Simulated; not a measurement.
# CoNH₂ (singlet): PBE, r2SCAN, PBE0, B3LYP, wB97M-V, B2PLYP, PBE-QIDH over vertical spin and charge gaps and displaced geometries, def2-SVP

Aim: run CoNH₂ (singlet) with these functionals over vertical spin and charge gaps and displaced geometries, and hold them against the top wave-function level at the same points.

Method: def2-SVP, all electrons in the functionals, frozen cores in the correlation of double hybrids and RPA; program: unnamed code, Gaussian basis.

Plan: PBE, r2SCAN, PBE0, B3LYP, wB97M-V, B2PLYP, PBE-QIDH, at charge 0, singlet; charge 1, doublet; displaced geometry v1; displaced geometry v2 (not every functional at every point).

13 further runs of the same task are left out: 3 that didn't finish, 10 set aside as unsound or not needed. Runs told in other sessions of the task aren't counted.

## 1. The geometry

The geometry is a PBE0/def2-TZVP stationary point (not a proven minimum).

4 atoms, charge 0, spin multiplicity 1.

Atoms are counted from 1 here; the program's logs count them from 0.

Bond lengths: Co1–N2 1.702 Å, N2–H3 1.012 Å, N2–H4 1.012 Å. Angles: Co1–N2–H3 124.7°, Co1–N2–H4 124.7°, H3–N2–H4 110.7°.

No dispersion term is added; wB97M-V holds VV10 nonlocal correlation. B3LYP takes the VWN-RPA correlation.

The geometry shown and the zero of energy belong to the point charge 0, singlet. The yardstick, UCCSD(T), and other wave-function levels (R restricted, U unrestricted, valence and pair active spaces) come from earlier runs.

## 2. PBE, charge 0, singlet

Contents of in.yaml:

```yaml
crystal:
  periodic: [false, false, false]
  atoms:
    - {symbol: Co, position_ang: [0.000000, 0.000000, 0.379223]}
    - {symbol: N, position_ang: [0.000000, 0.000000, -1.322381]}
    - {symbol: H, position_ang: [0.000000, 0.832604, -1.898232]}
    - {symbol: H, position_ang: [0.000000, -0.832604, -1.898232]}
basis:
  gaussian: {orbitals: def2-SVP}
magnetization: {spin_polarized: true, initial_magnetization: 0}
hamiltonian: {xc: {name: PBE}}
output: {orbitals: {seedname: orbitals}}
```

Run with:

```sh
$ dft run in.yaml --threads 1 --pin off --events-out ev --progress --plain --max-ram 2393MiB
```

Output (excerpt; [...] marks lines left out):

```text
Functional definition: PBE
  name "PBE"
  cite "Perdew, Burke & Ernzerhof, Phys. Rev. Lett. 77, 3865 (1996) doi:10.1103/PhysRevLett.77.3865"
  parent pbe
[...]
674 factors; their error is unknown
[...]
mean field -39133.26256327 eV, -1438.1208737222 hartree, gradient 2.0e-6 eV, S^2 1.048027; 16 other end points of the search recorded, 0 dependent functions left out
reference -39133.26260539 eV, -1438.1208752699 hartree; 18, 18 occupied and 37, 37 virtual orbitals, 674 factors
Total energy: -39133.26260539 eV, -1438.1208752699 hartree
```

It took 60 s on 1 thread of Arm Neoverse N1, shared host.

From the report: ⟨S²⟩ of the determinant 1.048 (pure singlet: 0.00). The determinant of PBE (⟨S²⟩ 1.05) is far from a pure spin state, so its energy mixes those of several spin states; that is harmless only where they are near-degenerate.

## 3. PBE, charge 1, doublet

in.yaml, as its differences from that of step 2:

```diff
@@ -9,3 +9,4 @@
   gaussian: {orbitals: def2-SVP}
-magnetization: {spin_polarized: true, initial_magnetization: 0}
+total_charge: 1
+magnetization: {spin_polarized: true, initial_magnetization: 1}
 hamiltonian: {xc: {name: PBE}}
```

Launched as before.

Output (excerpt; [...] marks lines left out):

```text
Functional definition: PBE
  name "PBE"
  cite "Perdew, Burke & Ernzerhof, Phys. Rev. Lett. 77, 3865 (1996) doi:10.1103/PhysRevLett.77.3865"
  parent pbe
[...]
674 factors; their error is unknown
[...]
mean field -39126.41039735 eV, -1437.8690612691 hartree, gradient 2.9e-6 eV, S^2 1.756635; 32 other end points of the search recorded, 0 dependent functions left out
reference -39126.41043582 eV, -1437.8690626828 hartree; 18, 17 occupied and 37, 38 virtual orbitals, 674 factors
Total energy: -39126.41043582 eV, -1437.8690626828 hartree
```

Run time: 2 min. Hardware: 1 thread of Arm Neoverse N1, shared host.

From the report: ⟨S²⟩ of the determinant 1.757 (pure doublet: 0.75). The determinant of PBE (⟨S²⟩ 1.76) is far from a pure spin state, so its energy mixes those of several spin states; that is harmless only where they are near-degenerate.

From charge 0, singlet: +661.1 kJ/mol.

## 4. PBE, displaced geometry v1

Contents of in.yaml:

```yaml
crystal:
  periodic: [false, false, false]
  atoms:
    - {symbol: Co, position_ang: [0.000270, 0.002700, 0.382352]}
    - {symbol: N, position_ang: [-0.000563, -0.013442, -1.330405]}
    - {symbol: H, position_ang: [0.047401, 0.878472, -1.948869]}
    - {symbol: H, position_ang: [-0.055376, -0.849551, -1.919067]}
basis:
  gaussian: {orbitals: def2-SVP}
magnetization: {spin_polarized: true, initial_magnetization: 0}
hamiltonian: {xc: {name: PBE}}
output: {orbitals: {seedname: orbitals}}
```

Launched as before.

Output (excerpt; [...] marks lines left out):

```text
Functional definition: PBE
  name "PBE"
  cite "Perdew, Burke & Ernzerhof, Phys. Rev. Lett. 77, 3865 (1996) doi:10.1103/PhysRevLett.77.3865"
  parent pbe
[...]
674 factors; their error is unknown
[...]
mean field -39133.21405385 eV, -1438.1190910340 hartree, gradient 9.0e-6 eV, S^2 1.056238; 10 other end points of the search recorded, 0 dependent functions left out
reference -39133.21409583 eV, -1438.1190925767 hartree; 18, 18 occupied and 37, 37 virtual orbitals, 674 factors
Total energy: -39133.21409583 eV, -1438.1190925767 hartree
```

Wall time 51 s (1 thread of Arm Neoverse N1, shared host).

From the report: ⟨S²⟩ of the determinant 1.056 (pure singlet: 0.00). The determinant of PBE (⟨S²⟩ 1.06) is far from a pure spin state, so its energy mixes those of several spin states; that is harmless only where they are near-degenerate.

From charge 0, singlet: +4.7 kJ/mol.

## 5. PBE, displaced geometry v2

Contents of in.yaml:

```yaml
crystal:
  periodic: [false, false, false]
  atoms:
    - {symbol: Co, position_ang: [0.032065, -0.000175, 0.376720]}
    - {symbol: N, position_ang: [-0.132809, 0.008199, -1.313291]}
    - {symbol: H, position_ang: [-0.056188, 0.808379, -1.897322]}
    - {symbol: H, position_ang: [0.026920, -0.912098, -1.879108]}
basis:
  gaussian: {orbitals: def2-SVP}
magnetization: {spin_polarized: true, initial_magnetization: 0}
hamiltonian: {xc: {name: PBE}}
output: {orbitals: {seedname: orbitals}}
```

Launched as before.

Output (excerpt; [...] marks lines left out):

```text
Functional definition: PBE
  name "PBE"
  cite "Perdew, Burke & Ernzerhof, Phys. Rev. Lett. 77, 3865 (1996) doi:10.1103/PhysRevLett.77.3865"
  parent pbe
[...]
674 factors; their error is unknown
[...]
mean field -39133.16514319 eV, -1438.1172936002 hartree, gradient 8.6e-6 eV, S^2 1.043689; 10 other end points of the search recorded, 0 dependent functions left out
reference -39133.16518543 eV, -1438.1172951524 hartree; 18, 18 occupied and 37, 37 virtual orbitals, 674 factors
Total energy: -39133.16518543 eV, -1438.1172951524 hartree
```

Wall time 33 s (1 thread of Arm Neoverse N1, shared host).

From the report: ⟨S²⟩ of the determinant 1.044 (pure singlet: 0.00). The determinant of PBE (⟨S²⟩ 1.04) is far from a pure spin state, so its energy mixes those of several spin states; that is harmless only where they are near-degenerate.

From charge 0, singlet: +9.4 kJ/mol.

## 6. r2SCAN, charge 0, singlet

Contents of in.yaml:

```yaml
crystal:
  periodic: [false, false, false]
  atoms:
    - {symbol: Co, position_ang: [0.000000, 0.000000, 0.379223]}
    - {symbol: N, position_ang: [0.000000, 0.000000, -1.322381]}
    - {symbol: H, position_ang: [0.000000, 0.832604, -1.898232]}
    - {symbol: H, position_ang: [0.000000, -0.832604, -1.898232]}
basis:
  gaussian: {orbitals: def2-SVP}
magnetization: {spin_polarized: true, initial_magnetization: 0}
hamiltonian: {xc: {name: r2SCAN}}
```

Launched as before.

Output (excerpt; [...] marks lines left out):

```text
Functional definition: r2SCAN
  name "r2SCAN"
  cite "Furness, Kaplan, Ning, Perdew & Sun, J. Phys. Chem. Lett. 11, 8208 (2020) doi:10.1021/acs.jpclett.0c02405"
  cite "Furness, Kaplan, Ning, Perdew & Sun, J. Phys. Chem. Lett. 11, 9248 (2020) doi:10.1021/acs.jpclett.0c03077"
  parent r2scan
[...]
674 factors; their error is unknown
[...]
mean field -39140.19233521 eV, -1438.3755381437 hartree, gradient 6.8e-6 eV, S^2 1.412940; 12 other end points of the search recorded, 0 dependent functions left out
reference -39140.19236190 eV, -1438.3755391247 hartree; 18, 18 occupied and 37, 37 virtual orbitals, 674 factors
Total energy: -39140.19236190 eV, -1438.3755391247 hartree
```

Wall time 1.8 min (1 thread of Arm Neoverse N1, shared host).

From the report: ⟨S²⟩ of the determinant 1.413 (pure singlet: 0.00). The determinant of r2SCAN (⟨S²⟩ 1.41) is far from a pure spin state, so its energy mixes those of several spin states; that is harmless only where they are near-degenerate.

## 7. r2SCAN, charge 1, doublet

in.yaml, as its differences from that of step 6:

```diff
@@ -9,3 +9,5 @@
   gaussian: {orbitals: def2-SVP}
-magnetization: {spin_polarized: true, initial_magnetization: 0}
+total_charge: 1
+magnetization: {spin_polarized: true, initial_magnetization: 1}
 hamiltonian: {xc: {name: r2SCAN}}
+output: {forces: true}
```

Same command.

Output:

```text
Functional definition: r2SCAN
  name "r2SCAN"
  cite "Furness, Kaplan, Ning, Perdew & Sun, J. Phys. Chem. Lett. 11, 8208 (2020) doi:10.1021/acs.jpclett.0c02405"
  cite "Furness, Kaplan, Ning, Perdew & Sun, J. Phys. Chem. Lett. 11, 9248 (2020) doi:10.1021/acs.jpclett.0c03077"
  parent r2scan
  parameter k0 = 0.174
  parameter k1 = 0.065
  parameter a1 = 4.9479
  exchange = r2scan_x(k0 = k0, k1 = k1, a1 = a1)
  correlation = r2scan_c
674 factors; their error is unknown
mean field evaluation 1: about -39094.3152 eV, gradient 1.1e2 eV
mean field evaluation 2: about -38553.8253 eV, gradient 2.2e2 eV
mean field evaluation 4: about -39060.4972 eV, gradient 1.3e2 eV
mean field evaluation 8: about -39133.2609 eV, gradient 1.0e0 eV
mean field evaluation 16: about -39133.6231 eV, gradient 4.8e-1 eV
mean field evaluation 32: about -39133.6269 eV, gradient 2.9e0 eV
mean field evaluation 64: about -39074.2740 eV, gradient 9.6e1 eV
mean field evaluation 96: about -39129.9906 eV, gradient 2.0e1 eV
mean field evaluation 128: about -39133.4598 eV, gradient 1.6e0 eV
mean field evaluation 160: about -39133.0614 eV, gradient 8.9e0 eV
mean field evaluation 192: about -39133.6394 eV, gradient 9.3e-5 eV
mean field evaluation 224: about -39133.3099 eV, gradient 8.2e-2 eV
mean field evaluation 256: about -39133.3363 eV, gradient 7.9e-1 eV
mean field evaluation 288: about -39133.1536 eV, gradient 6.0e0 eV
mean field evaluation 320: about -39132.5461 eV, gradient 1.1e1 eV
mean field evaluation 352: about -39133.2428 eV, gradient 2.5e0 eV
mean field -39133.63937609 eV, -1438.1347213378 hartree, gradient 5.3e-9 eV, S^2 1.764474; 21 other end points of the search recorded, 0 dependent functions left out
the calculation of the forces begins
reference -39133.63938791 eV, -1438.1347217721 hartree; 18, 17 occupied and 37, 38 virtual orbitals, 674 factors
Total energy: -39133.63938791 eV, -1438.1347217721 hartree
Atom 0 at     0.000000     0.000000     0.379223 Å, force     0.000000     0.000000     2.033738 eV/Å
Atom 1 at     0.000000     0.000000    -1.322381 Å, force     0.000000    -0.000000    -1.057542 eV/Å
Atom 2 at     0.000000     0.832604    -1.898232 Å, force    -0.000000     0.458462    -0.488098 eV/Å
Atom 3 at     0.000000    -0.832604    -1.898232 Å, force    -0.000000    -0.458462    -0.488098 eV/Å
Dipole moment:     0.000000     0.000000     0.206579 e Å
```

Run time: 3.6 min. Hardware: 1 thread of Arm Neoverse N1, shared host.

From the report: ⟨S²⟩ of the determinant 1.764 (pure doublet: 0.75). The determinant of r2SCAN (⟨S²⟩ 1.76) is far from a pure spin state, so its energy mixes those of several spin states; that is harmless only where they are near-degenerate.

From charge 0, singlet: +632.3 kJ/mol.

## 8. r2SCAN, displaced geometry v1

Contents of in.yaml:

```yaml
crystal:
  periodic: [false, false, false]
  atoms:
    - {symbol: Co, position_ang: [0.000270, 0.002700, 0.382352]}
    - {symbol: N, position_ang: [-0.000563, -0.013442, -1.330405]}
    - {symbol: H, position_ang: [0.047401, 0.878472, -1.948869]}
    - {symbol: H, position_ang: [-0.055376, -0.849551, -1.919067]}
basis:
  gaussian: {orbitals: def2-SVP}
magnetization: {spin_polarized: true, initial_magnetization: 0}
hamiltonian: {xc: {name: r2SCAN}}
```

The command is unchanged.

Output (excerpt; [...] marks lines left out):

```text
Functional definition: r2SCAN
  name "r2SCAN"
  cite "Furness, Kaplan, Ning, Perdew & Sun, J. Phys. Chem. Lett. 11, 8208 (2020) doi:10.1021/acs.jpclett.0c02405"
  cite "Furness, Kaplan, Ning, Perdew & Sun, J. Phys. Chem. Lett. 11, 9248 (2020) doi:10.1021/acs.jpclett.0c03077"
  parent r2scan
[...]
674 factors; their error is unknown
[...]
mean field -39140.12533713 eV, -1438.3730760097 hartree, gradient 7.7e-6 eV, S^2 1.440294; 10 other end points of the search recorded, 0 dependent functions left out
reference -39140.12536358 eV, -1438.3730769817 hartree; 18, 18 occupied and 37, 37 virtual orbitals, 674 factors
Total energy: -39140.12536358 eV, -1438.3730769817 hartree
```

Wall time 82 s (1 thread of Arm Neoverse N1, shared host).

From the report: ⟨S²⟩ of the determinant 1.440 (pure singlet: 0.00). The determinant of r2SCAN (⟨S²⟩ 1.44) is far from a pure spin state, so its energy mixes those of several spin states; that is harmless only where they are near-degenerate.

From charge 0, singlet: +6.5 kJ/mol.

## 9. r2SCAN, displaced geometry v2

Contents of in.yaml:

```yaml
crystal:
  periodic: [false, false, false]
  atoms:
    - {symbol: Co, position_ang: [0.032065, -0.000175, 0.376720]}
    - {symbol: N, position_ang: [-0.132809, 0.008199, -1.313291]}
    - {symbol: H, position_ang: [-0.056188, 0.808379, -1.897322]}
    - {symbol: H, position_ang: [0.026920, -0.912098, -1.879108]}
basis:
  gaussian: {orbitals: def2-SVP}
magnetization: {spin_polarized: true, initial_magnetization: 0}
hamiltonian: {xc: {name: r2SCAN}}
```

The command is unchanged.

Output (excerpt; [...] marks lines left out):

```text
Functional definition: r2SCAN
  name "r2SCAN"
  cite "Furness, Kaplan, Ning, Perdew & Sun, J. Phys. Chem. Lett. 11, 8208 (2020) doi:10.1021/acs.jpclett.0c02405"
  cite "Furness, Kaplan, Ning, Perdew & Sun, J. Phys. Chem. Lett. 11, 9248 (2020) doi:10.1021/acs.jpclett.0c03077"
  parent r2scan
[...]
674 factors; their error is unknown
[...]
mean field -39140.06504686 eV, -1438.3708603831 hartree, gradient 8.1e-6 eV, S^2 1.394174; 10 other end points of the search recorded, 0 dependent functions left out
reference -39140.06507351 eV, -1438.3708613623 hartree; 18, 18 occupied and 37, 37 virtual orbitals, 674 factors
Total energy: -39140.06507351 eV, -1438.3708613623 hartree
```

It took 99 s on 1 thread of Arm Neoverse N1, shared host.

From the report: ⟨S²⟩ of the determinant 1.394 (pure singlet: 0.00). The determinant of r2SCAN (⟨S²⟩ 1.39) is far from a pure spin state, so its energy mixes those of several spin states; that is harmless only where they are near-degenerate.

From charge 0, singlet: +12.3 kJ/mol.

## 10. PBE0, charge 0, singlet

Contents of in.yaml:

```yaml
crystal:
  periodic: [false, false, false]
  atoms:
    - {symbol: Co, position_ang: [0.000000, 0.000000, 0.379223]}
    - {symbol: N, position_ang: [0.000000, 0.000000, -1.322381]}
    - {symbol: H, position_ang: [0.000000, 0.832604, -1.898232]}
    - {symbol: H, position_ang: [0.000000, -0.832604, -1.898232]}
basis:
  gaussian: {orbitals: def2-SVP}
magnetization: {spin_polarized: true, initial_magnetization: 0}
hamiltonian: {xc: {name: PBE0}}
output: {orbitals: {seedname: orbitals}}
```

Launched as before.

Output (excerpt; [...] marks lines left out):

```text
Functional definition: PBE0
  name "PBE0"
  cite "Adamo & Barone, J. Chem. Phys. 110, 6158 (1999) doi:10.1063/1.478522"
  cite "Perdew, Burke & Ernzerhof, Phys. Rev. Lett. 77, 3865 (1996) doi:10.1103/PhysRevLett.77.3865"
  parent pbe
[...]
580 factors; integrals over basis functions are off by at most 8.1e-4 eV
[...]
mean field -39133.18677210 eV, -1438.1180884481 hartree, gradient 2.3e-6 eV, S^2 1.326508; 9 other end points of the search recorded, 0 dependent functions left out
reference -39133.18680877 eV, -1438.1180897956 hartree; 18, 18 occupied and 37, 37 virtual orbitals, 580 factors
Total energy: -39133.18680877 eV, -1438.1180897956 hartree
```

It took 54 s on 1 thread of Arm Neoverse N1, shared host.

From the report: ⟨S²⟩ of the determinant 1.327 (pure singlet: 0.00). The determinant of PBE0 (⟨S²⟩ 1.33) is far from a pure spin state, so its energy mixes those of several spin states; that is harmless only where they are near-degenerate.

## 11. PBE0, charge 1, doublet

in.yaml, as its differences from that of step 10:

```diff
@@ -9,4 +9,5 @@
   gaussian: {orbitals: def2-SVP}
-magnetization: {spin_polarized: true, initial_magnetization: 0}
+total_charge: 1
+magnetization: {spin_polarized: true, initial_magnetization: 1}
 hamiltonian: {xc: {name: PBE0}}
-output: {orbitals: {seedname: orbitals}}
+output: {forces: true, orbitals: {seedname: orbitals}}
```

Same command.

Output:

```text
Functional definition: PBE0
  name "PBE0"
  cite "Adamo & Barone, J. Chem. Phys. 110, 6158 (1999) doi:10.1063/1.478522"
  cite "Perdew, Burke & Ernzerhof, Phys. Rev. Lett. 77, 3865 (1996) doi:10.1103/PhysRevLett.77.3865"
  parent pbe
  parameter a = 0.25
  parameter kappa = 0.804
  parameter beta = 0.06672455060314922
  exchange = (1 - a)*pbe_x(kappa = kappa, mu = beta*pi^2/3) + a*exact_x
  correlation = pbe_c(beta = beta)
580 factors; integrals over basis functions are off by at most 8.1e-4 eV
mean field evaluation 1: about -39085.1427 eV, gradient 1.1e2 eV
mean field evaluation 2: about -38537.2744 eV, gradient 2.3e2 eV
mean field evaluation 4: about -39079.1544 eV, gradient 1.1e2 eV
mean field evaluation 8: about -39126.0951 eV, gradient 1.9e0 eV
mean field evaluation 16: about -39126.6092 eV, gradient 6.4e-1 eV
mean field evaluation 32: about -39126.6620 eV, gradient 9.1e-3 eV
mean field evaluation 64: about -39083.4752 eV, gradient 9.4e1 eV
mean field evaluation 96: about -39125.8731 eV, gradient 2.3e-1 eV
mean field evaluation 128: about -39125.9159 eV, gradient 1.1e0 eV
mean field evaluation 160: about -39126.0766 eV, gradient 9.5e-1 eV
mean field evaluation 192: about -39124.3745 eV, gradient 3.2e-1 eV
mean field evaluation 224: about -39126.1990 eV, gradient 1.1e-5 eV
mean field evaluation 256: about -39126.3629 eV, gradient 1.2e-5 eV
mean field evaluation 288: about -39126.6481 eV, gradient 1.6e0 eV
mean field evaluation 320: about -39125.8737 eV, gradient 2.8e-3 eV
mean field evaluation 352: about -39126.1871 eV, gradient 4.1e-1 eV
mean field evaluation 384: about -39126.4931 eV, gradient 3.8e0 eV
mean field -39126.66205483 eV, -1437.8783095109 hartree, gradient 1.5e-9 eV, S^2 1.763018; 18 other end points of the search recorded, 0 dependent functions left out
the calculation of the forces begins
reference -39126.66207878 eV, -1437.8783103911 hartree; 18, 17 occupied and 37, 38 virtual orbitals, 580 factors
Total energy: -39126.66207878 eV, -1437.8783103911 hartree
Atom 0 at     0.000000     0.000000     0.379223 Å, force     0.000000     0.000000     2.152499 eV/Å
Atom 1 at     0.000000     0.000000    -1.322381 Å, force    -0.000000     0.000000    -1.235531 eV/Å
Atom 2 at     0.000000     0.832604    -1.898232 Å, force     0.000000     0.375106    -0.458484 eV/Å
Atom 3 at     0.000000    -0.832604    -1.898232 Å, force     0.000000    -0.375106    -0.458484 eV/Å
Dipole moment:     0.000000     0.000000     0.211625 e Å
```

Wall time 100 s (1 thread of Arm Neoverse N1, shared host).

From the report: ⟨S²⟩ of the determinant 1.763 (pure doublet: 0.75). The determinant of PBE0 (⟨S²⟩ 1.76) is far from a pure spin state, so its energy mixes those of several spin states; that is harmless only where they are near-degenerate.

From charge 0, singlet: +629.5 kJ/mol.

The fields below are evaluated on a grid from the run's orbitals.

Frontier orbitals at PBE0/def2-SVP (alpha spin), with the share of their density that lies nearest to each atom:

| orbital | energy (eV) | lies on |
| --- | --- | --- |
| HOMO-1 | -14.03 | Co1 59 %; N2 35 % |
| HOMO | -13.94 | Co1 73 %; N2 19 % |
| LUMO | -8.89 | Co1 51 %; N2 38 % |

ELF in a plane through or near 4 of the atoms.

Ten even steps from '0' (0.00) to '9' (1.00):
```
0000000000000000000000000000
0000000000000000000000000000
0000000000000000000000000000
0000000000000000000000000000
0000000002453100000000000000
0000000037887400000000000000
0000000279999721011111000000
0000000279999842112222100000
0000000147999775246663000000
0000000013686366256573000000
0000000013686266254373000000
0000000137999775246663000000
0000000279999842111222100000
0000000279999721011111000000
0000000037998400000000000000
0000000002554100000000000000
0000000000000000000000000000
0000000000000000000000000000
0000000000000000000000000000
0000000000000000000000000000
```
The map spans 8.3 Å across and 6.9 Å up, centred on the molecule. Atoms in the plane (x, y in Å): Co1 (1.6, 0.0), N2 (-0.1, 0.0), H3 (-0.7, 0.8), H4 (-0.7, -0.8).

On the surface of density 0.002 e/bohr³ the electrostatic potential runs from 4.81 V near N2 to 10.46 V near Co1.

The spin density lies nearest to Co1 71 %; N2 24 % (beta excess).

## 12. PBE0, displaced geometry v1

Contents of in.yaml:

```yaml
crystal:
  periodic: [false, false, false]
  atoms:
    - {symbol: Co, position_ang: [0.000270, 0.002700, 0.382352]}
    - {symbol: N, position_ang: [-0.000563, -0.013442, -1.330405]}
    - {symbol: H, position_ang: [0.047401, 0.878472, -1.948869]}
    - {symbol: H, position_ang: [-0.055376, -0.849551, -1.919067]}
basis:
  gaussian: {orbitals: def2-SVP}
magnetization: {spin_polarized: true, initial_magnetization: 0}
hamiltonian: {xc: {name: PBE0}}
output: {orbitals: {seedname: orbitals}}
```

Same command.

Output (excerpt; [...] marks lines left out):

```text
Functional definition: PBE0
  name "PBE0"
  cite "Adamo & Barone, J. Chem. Phys. 110, 6158 (1999) doi:10.1063/1.478522"
  cite "Perdew, Burke & Ernzerhof, Phys. Rev. Lett. 77, 3865 (1996) doi:10.1103/PhysRevLett.77.3865"
  parent pbe
[...]
579 factors; integrals over basis functions are off by at most 1.1e-3 eV
[...]
mean field -39133.10320333 eV, -1438.1150173523 hartree, gradient 3.3e-6 eV, S^2 1.413306; 20 other end points of the search recorded, 0 dependent functions left out
reference -39133.10324004 eV, -1438.1150187014 hartree; 18, 18 occupied and 37, 37 virtual orbitals, 579 factors
Total energy: -39133.10324004 eV, -1438.1150187014 hartree
```

Run time: 85 s. Hardware: 1 thread of Arm Neoverse N1, shared host.

From the report: ⟨S²⟩ of the determinant 1.413 (pure singlet: 0.00). The determinant of PBE0 (⟨S²⟩ 1.41) is far from a pure spin state, so its energy mixes those of several spin states; that is harmless only where they are near-degenerate.

From charge 0, singlet: +8.1 kJ/mol.

[end of part 1 of 3]
